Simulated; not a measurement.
# Al₂O₃: a line through a two-coordinate scan

Aim: follow the energy of Al2O3 (P-6m2, No. 187; 5 atoms in the cell) along one coordinate, amplitude of mode 1 (21i cm⁻¹), with the other held at amplitude of mode 2 (21i cm⁻¹) = −0.059 Å.

Method: DFT PBE+D3(BJ), scalar-relativistic, plane waves, PAW.

1 further run of the same task is left out (set aside as unsound or not needed).

### 1 The system as given

Symmetry: P-6m2, No. 187, hexagonal system. Conventional cell: a = 2.867 Å, b = 2.867 Å, c = 7.296 Å, α = 90.00°, β = 90.00°, γ = 120.00°. Around Al (site symmetry 3m) lie 6 O at 1.79 to 2.16 Å. Around O (site symmetry 3m) lie 3 Al at 1.79 Å. O (site symmetry -6m2) has 6 Al at 2.16 Å as nearest neighbours.

Structure file:

```
Al O
1.0
     2.86725    0.00000    0.00000
    -1.43362    2.48311    0.00000
     0.00000    0.00000    7.29577
Al O
2 3
Direct
  0.00000 0.00000 0.19076
  0.00000 0.00000 0.80924
  0.33333 0.66667 0.28412
  0.66667 0.33333 0.00000
  0.33333 0.66667 0.71588
```

It goes back to an entry of the Materials Project, which need not be the stable form.

It is the result of an earlier relaxation at this level (volume 10.39 Å³/atom; gap on the mesh: 4.58 eV).

### 2 What is varied

The energy is mapped over two normal modes frozen in (zone-centre modes of the cell shown).

- amplitude of mode 1 (21i cm⁻¹), largest displacement: 9 values from −0.234 to 0.234 Å
- amplitude of mode 2 (21i cm⁻¹), largest displacement: 9 values from −0.234 to 0.234 Å

Nothing else is relaxed (the cell and all other modes fixed). Energies count from the relaxed high-symmetry cell. Points are written as (first, second).

The modes come from a phonon run on the reference cell, made beforehand.

Displacement patterns for an amplitude of 1 (Å):

```
atom      x1     y1     z1     x2      y2     z2
 Al1   1.000  0.000  0.000  0.000   1.000  0.000
 Al2  -1.000  0.000  0.000  0.000  -1.000  0.000
  O3   0.916  0.000  0.000  0.000   0.916  0.000
  O4   0.000  0.000  0.000  0.000   0.000  0.000
  O5  -0.916  0.000  0.000  0.000  -0.916  0.000
```

### 3 Point (−0.234 Å, −0.059 Å)

input.yaml

```yaml
crystal:
  lattice:
    - [2.8672459762, 0.0, 0.0]
    - [-1.4336229881, 2.4831078543, 0.0]
    - [0.0, 0.0, 7.295768275]
  atoms:
    - { symbol: Al, position: [-0.0933910076, -0.0235591861, 0.1907631348] }
    - { symbol: Al, position: [0.0933910076, 0.0235591861, 0.8092368652] }
    - { symbol: O, position: [0.2478178567, 0.6450941933, 0.2841164479] }
    - { symbol: O, position: [0.6666666667, 0.3333333333, 0.0] }
    - { symbol: O, position: [0.41884881, 0.6882391401, 0.7158835521] }
basis:
  ecutwfc: 520.0
kpoints:
  mp_grid: { grid: [9, 9, 4] }
hamiltonian:
  xc: pbe
  dispersion: d3bj
scf:
  occupations: { method: gaussian, width: 0.05 }
output:
  forces: true
  stress: true
  eigenvalues: true
```

On the command line:

```console
> dft run input.yaml --threads 1 --pin off --max-ram 2048MiB --backend cpu --events-out ev --progress --plain --runs-dir out
```

Output, cut to the lines that bear on the results:

```text
Warning: RAYON_NUM_THREADS=1 ignored (pool sized by the plan → 1); use --threads N
[...]
Pseudopotentials: kind: paw
Pseudopotential: Al, paw, valence charge 3, recommended cutoff 420 eV (normal), Al.paw
Pseudopotential: O, paw, valence charge 6, recommended cutoff 420 eV (normal), O.paw
Functional definition: PBE
[...]
Crystal: 5 atoms, lattice volume = 51.944 Å³
Basis set: ecut = 520 eV, 1419 PW (Γ), exchange–correlation on 48×48×120 points (8 copies of the dense FFT grid, shifted against one another)
Bands: 17, of which v1, the nominal top of the filled ones, is band 12 counted from 1 (11 counted from 0)
Symmetry: 1 space group operations
Space group: P1 (ITA 1), of the structure as read, at distance tolerance 3.7e-5 Å
k-points: 163 of 324 (time reversal used)
[...]
SCF iter   1: F=—  HF=-2784.747776 eV  |F-HF|=—  |Δ(HF+E_count)|=         —  Δρ=3.18e-3  dr2=8.54e-3  ethr=1.77e-3  ⟨swp⟩=6.4  Hψ=17153  notcnv=0
[...]
SCF iter   7: F=-2784.747046 eV  HF=-2784.747046 eV  |F-HF|=4.62e-9  |Δ(HF+E_count)|=   1.94e-7  Δρ=4.70e-6  dr2=4.05e-9  ethr=4.17e-10  ⟨swp⟩=6.3  Hψ=12753  notcnv=0
[...]
SCF converged after 7 iterations
Free energy (F): -2784.747046 eV
[...]
E sigma→0 (E₀):  -2784.747046 eV
Fermi energy:    7.381556 eV
[...]
--- Forces (eV/Å), atoms counted from 1 ---
  atom   1  Al     0.04598168    -0.00970403     0.02042254
  atom   2  Al    -0.07635719    -0.04145248    -0.09152810
  atom   3  O      0.01954000     0.05344889     0.08669931
  atom   4  O     -0.02832404    -0.06047045     0.04915626
  atom   5  O      0.03915867     0.05817575    -0.06475355
[...]
--- Stress (GPa, compression-positive) ---
        2.085100       0.347313       0.881835
        0.347315       0.897402       0.226939
        0.881829       0.226944       1.079884
  P = ⅓ Tr σ = 1.3541 GPa (13.541 kbar)
--- Band table (eV; the first three rows and the last of 163) ---
  k-point 0: bands = ["-13.9315", "-12.7910", "-11.6982", "-0.1325", "2.4228", "3.3728", "3.4082", "3.6902", "3.6966", "4.3217", "4.3247", "4.9819", "9.6715", "12.7299", "13.3736", "16.8795"]
[...]
```

Run time: 15 s. Hardware: 1 thread of Arm Neoverse V2, shared host; peak memory 0.46 GiB.

Energy on the map's scale: 4.6 meV.

### 4 Changing settings: ecutwfc 18.4 Ry, preconditioner kerker_dos

input.yaml: that of step 3 with these lines changed.

```diff
@@ -12,3 +12,3 @@
 basis:
-  ecutwfc: 520.0
+  ecutwfc: "18.4 Ry"
 kpoints:
@@ -20,5 +20,6 @@
   occupations: { method: gaussian, width: 0.05 }
+  mixing: { preconditioner: kerker_dos }
 output:
   forces: true
+  eigenvalues: true
   stress: true
-  eigenvalues: true
```

On the command line:

```console
> dft run input.yaml --threads 1 --pin off --max-ram 2048MiB --backend cpu --events-out ev --progress --plain --runs-dir out
```

Output, cut to the lines that bear on the results:

```text
Warning: basis.ecutwfc = 250.34475346308957 eV is below the records' recommended 420 eV, and the density's cutoff is lower with it unless basis.ecutrho_ratio is high enough to keep the records' density cutoff: compare with a run at a higher cutoff
Warning: RAYON_NUM_THREADS=1 ignored (pool sized by the plan → 1); use --threads N
[...]
[... 4 set-up lines as earlier in the session ...]
[...]
Crystal: 5 atoms, lattice volume = 51.944 Å³
Basis set: ecut = 250.34475346308957 eV, 475 PW (Γ), exchange–correlation on 30×30×80 points (8 copies of the dense FFT grid, shifted against one another)
Bands: 17, of which v1, the nominal top of the filled ones, is band 12 counted from 1 (11 counted from 0)
[... 2 set-up lines as earlier in the session ...]
k-points: 163 of 324 (time reversal used)
[...]
SCF iter   8: F=-2779.215679 eV  HF=-2779.215679 eV  |F-HF|=1.14e-9  |Δ(HF+E_count)|=   4.76e-7  Δρ=6.86e-6  dr2=2.06e-8  ethr=4.17e-10  ⟨swp⟩=6.9  Hψ=13665  notcnv=0
[...]
SCF converged after 8 iterations
Free energy (F): -2779.215679 eV
[...]
E sigma→0 (E₀):  -2779.215679 eV
Fermi energy:    7.359887 eV
[...]
--- Forces (eV/Å), atoms counted from 1 ---
  atom   1  Al     0.01286131    -0.05834895    -0.47672289
  atom   2  Al    -0.08708221    -0.08302884     0.35544575
  atom   3  O      0.08946332     0.07892698     0.52436962
  atom   4  O      0.00740850     0.01484619     0.11399528
  atom   5  O     -0.02261227     0.04755068    -0.51708971
[...]
--- Stress (GPa, compression-positive) ---
        3.927730       0.352862       1.621532
        0.352865       2.745963       0.380842
        1.621528       0.380849       3.255714
  P = ⅓ Tr σ = 3.3098 GPa (33.098 kbar)
--- Band table (eV; the first three rows and the last of 163) ---
  k-point 0: bands = ["-14.1730", "-13.0619", "-12.0065", "-0.1337", "2.4219", "3.3015", "3.3637", "3.6082", "3.6422", "4.2650", "4.2724", "5.1410", "9.5107", "12.6733", "13.2819", "16.8896"]
[...]
```

It took 6.3 s on 1 thread of Arm Neoverse V2, shared host; peak memory 0.32 GiB.

```
    run     ending  energy change  pressure (GPa)  gap (eV)  force (eV/Å)  cycles   time
 step 3  converged              0             1.4      4.58          0.13       7   15 s
variant  converged  +1.11 eV/atom             3.3      4.30          0.54       8  6.3 s
```

Changing the cutoff and mixing moves the energy by +1.11 eV/atom, and the pressure goes from 1.4 to 3.3 GPa, the gap on the mesh goes from 4.58 to 4.30 eV and the largest force goes from 0.13 to 0.54 eV/Å. The lower cutoff gives the higher energy: the smaller basis describes the state less well. The log warns that the cutoff is under what these potentials recommend, so the shift is basis error. Cost: 8 SCF cycles against 7, 6.3 s against 15 s. These settings are too coarse to quote as the system's properties.

### 5 Point (−0.175 Å, −0.059 Å)

input.yaml

```yaml
crystal:
  lattice:
    - [2.8672459762, 0.0, 0.0]
    - [-1.4336229881, 2.4831078543, 0.0]
    - [0.0, 0.0, 7.295768275]
  atoms:
    - { symbol: Al, position: [-0.072988154, -0.0235591861, 0.1907631348] }
    - { symbol: Al, position: [0.072988154, 0.0235591861, 0.8092368652] }
    - { symbol: O, position: [0.2665001667, 0.6450941933, 0.2841164479] }
    - { symbol: O, position: [0.6666666667, 0.3333333333, 0.0] }
    - { symbol: O, position: [0.4001665, 0.6882391401, 0.7158835521] }
basis:
  ecutwfc: 520.0
kpoints:
  mp_grid: { grid: [9, 9, 4] }
hamiltonian:
  xc: pbe
  dispersion: d3bj
scf:
  occupations: { method: gaussian, width: 0.05 }
output:
  forces: true
  stress: true
  eigenvalues: true
```

On the command line:

```console
> dft run input.yaml --threads 1 --pin off --max-ram 2048MiB --backend cpu --events-out ev --progress --plain --runs-dir out
```

Output, cut to the lines that bear on the results:

```text
Warning: RAYON_NUM_THREADS=1 ignored (pool sized by the plan → 1); use --threads N
[...]
[... 4 set-up lines as earlier in the session ...]
[...]
Crystal: 5 atoms, lattice volume = 51.944 Å³
Basis set: ecut = 520 eV, 1419 PW (Γ), exchange–correlation on 48×48×120 points (8 copies of the dense FFT grid, shifted against one another)
Bands: 17, of which v1, the nominal top of the filled ones, is band 12 counted from 1 (11 counted from 0)
[... 2 set-up lines as earlier in the session ...]
k-points: 163 of 324 (time reversal used)
[...]
SCF iter   1: F=—  HF=-2784.752099 eV  |F-HF|=—  |Δ(HF+E_count)|=         —  Δρ=3.26e-3  dr2=9.73e-3  ethr=1.77e-3  ⟨swp⟩=6.3  Hψ=17103  notcnv=0
[...]
SCF converged after 7 iterations
Free energy (F): -2784.751001 eV
[...]
E sigma→0 (E₀):  -2784.751001 eV
Fermi energy:    7.385490 eV
[...]
--- Forces (eV/Å), atoms counted from 1 ---
  atom   1  Al     0.01366942    -0.00488895     0.00946495
  atom   2  Al    -0.03436266    -0.02119546    -0.04862945
  atom   3  O      0.01652170     0.02813325     0.05136998
  atom   4  O     -0.02411755    -0.03406280     0.02694127
  atom   5  O      0.02828852     0.03201285    -0.03914855
[...]
--- Stress (GPa, compression-positive) ---
        1.237969       0.260867       0.514395
        0.260868       0.572041       0.173099
        0.514390       0.173105       0.598265
  P = ⅓ Tr σ = 0.8028 GPa (8.028 kbar)
--- Band table (eV; the first three rows and the last of 163) ---
  k-point 0: bands = ["-13.9213", "-12.7853", "-11.6923", "-0.1111", "2.4246", "3.3896", "3.4111", "3.6926", "3.6962", "4.3269", "4.3283", "4.9847", "9.6752", "12.7037", "13.4144", "16.8843"]
[...]
```

Wall time 15 s (1 thread of Arm Neoverse V2, shared host); peak memory 0.46 GiB.

On the map this point reads 0.6 meV.

### 6 Grid point (−0.117 Å, −0.059 Å)

input.yaml

```yaml
crystal:
  lattice:
    - [2.8672459762, 0.0, 0.0]
    - [-1.4336229881, 2.4831078543, 0.0]
    - [0.0, 0.0, 7.295768275]
  atoms:
    - { symbol: Al, position: [-0.0525853003, -0.0235591861, 0.1907631348] }
    - { symbol: Al, position: [0.0525853003, 0.0235591861, 0.8092368652] }
    - { symbol: O, position: [0.2851824767, 0.6450941933, 0.2841164479] }
    - { symbol: O, position: [0.6666666667, 0.3333333333, 0.0] }
    - { symbol: O, position: [0.38148419, 0.6882391401, 0.7158835521] }
basis:
  ecutwfc: 520.0
kpoints:
  mp_grid: { grid: [9, 9, 4] }
hamiltonian:
  xc: pbe
  dispersion: d3bj
scf:
  occupations: { method: gaussian, width: 0.05 }
output:
  forces: true
  stress: true
  eigenvalues: true
```

On the command line:

```console
> dft run input.yaml --threads 1 --pin off --max-ram 2048MiB --backend cpu --events-out ev --progress --plain --runs-dir out
```

Output, cut to the lines that bear on the results:

```text
Warning: RAYON_NUM_THREADS=1 ignored (pool sized by the plan → 1); use --threads N
[...]
[... 4 set-up lines as earlier in the session ...]
[...]
Crystal: 5 atoms, lattice volume = 51.944 Å³
Basis set: ecut = 520 eV, 1419 PW (Γ), exchange–correlation on 48×48×120 points (8 copies of the dense FFT grid, shifted against one another)
Bands: 17, of which v1, the nominal top of the filled ones, is band 12 counted from 1 (11 counted from 0)
[... 2 set-up lines as earlier in the session ...]
k-points: 163 of 324 (time reversal used)
[...]
SCF iter   1: F=—  HF=-2784.753518 eV  |F-HF|=—  |Δ(HF+E_count)|=         —  Δρ=3.31e-3  dr2=1.06e-2  ethr=1.77e-3  ⟨swp⟩=6.4  Hψ=17141  notcnv=0
[...]
SCF converged after 7 iterations
Free energy (F): -2784.752074 eV
[...]
E sigma→0 (E₀):  -2784.752074 eV
Fermi energy:    7.388277 eV
[...]
--- Forces (eV/Å), atoms counted from 1 ---
  atom   1  Al    -0.00121294    -0.00213577     0.00476704
  atom   2  Al    -0.01156758    -0.00733651    -0.02129466
  atom   3  O      0.01187549     0.00973049     0.02592030
  atom   4  O     -0.01747410    -0.01324038     0.01133922
  atom   5  O      0.01837862     0.01298166    -0.02073079
[...]
--- Stress (GPa, compression-positive) ---
        0.603889       0.174105       0.269108
        0.174106       0.344812       0.134662
        0.269104       0.134669       0.284830
  P = ⅓ Tr σ = 0.4112 GPa (4.112 kbar)
--- Band table (eV; the first three rows and the last of 163) ---
  k-point 0: bands = ["-13.9138", "-12.7811", "-11.6882", "-0.0954", "2.4258", "3.4022", "3.4130", "3.6943", "3.6959", "4.3308", "4.3313", "4.9868", "9.6778", "12.6846", "13.4440", "16.8880"]
[...]
```

It took 15 s on 1 thread of Arm Neoverse V2, shared host; peak memory 0.46 GiB.

That is −0.45 meV from the zero.

(Continued in part 2 of 2.)
